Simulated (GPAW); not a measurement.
Here is a GPAW 26.7.0 calculation.

run.py

```python
from ase.calculators.mixing import SumCalculator
from ase.filters import FrechetCellFilter
from ase.io import read, write
from ase.optimize import BFGS
from ase.units import GPa
from dftd4.ase import DFTD4
from gpaw import GPAW, PW

atoms = read('POSCAR')

calc = GPAW(mode=PW(800),
            xc='RPBE',
            kpts={'size': (7, 7, 5), 'gamma': True},
            occupations={'name': 'fermi-dirac', 'width': 0.05},
            nbands=15,
            convergence={'density': 1e-05, 'energy': 1e-05},
            maxiter=150,
            txt='gpaw.txt')
atoms.calc = SumCalculator([calc, DFTD4(method='rpbe')])
opt = BFGS(FrechetCellFilter(atoms, scalar_pressure=20 * GPa), trajectory='relax.traj', logfile='-')
done = opt.run(fmax=0.02, steps=40)
calc.write('gs.gpw')
write('result.traj', atoms)
print('Converged:', done)
print('Cell:', atoms.cell.cellpar().round(4))
print('Volume:', round(atoms.get_volume(), 4))
print(atoms.get_scaled_positions().round(5))
```

Contents of POSCAR:

```
MgSi
1.0
    2.9083940000      0.0000000000      0.0000000000
    0.0000000000      2.9083940000      0.0000000000
    0.0000000000      0.0000000000      4.1034270000
Si Mg
1 1
Direct
    0.5000000000      0.5000000000      0.5000000000
    0.0000000000      0.0000000000      0.0000000000
```

Potentials or basis: the program's PAW data sets (release 1.2.1) made for this functional, pw.

Launch:

```bash
$ OMP_NUM_THREADS=1 python run.py
```

Q: What does it give for the relaxed cell?

A: a = 2.659 Å, b = 2.659 Å, c = 3.858 Å, α = 90.00°, β = 90.00°, γ = 90.00°.

Q: Estimate the band gap on the k mesh.

A: None (metal or under the smearing width).

Final structure:
```
CELL_PARAMETERS angstrom
2.65875 0.00000 0.00000
0.00000 2.65875 0.00000
0.00000 0.00000 3.85822
ATOMIC_POSITIONS crystal
Si 0.50000 0.50000 0.50000
Mg 0.00000 0.00000 0.00000
```

Caveat: the real-space grid changes only in steps as the cell moves; pairwise dispersion overbinds metals, which lowers pressure and volume.

Time and hardware: the RPBE+D4 cell relaxation behind this (2 atoms in its input) needed 69 s (wall time) on one thread of Arm Neoverse V2. The host was shared with other jobs, which can slow a run.
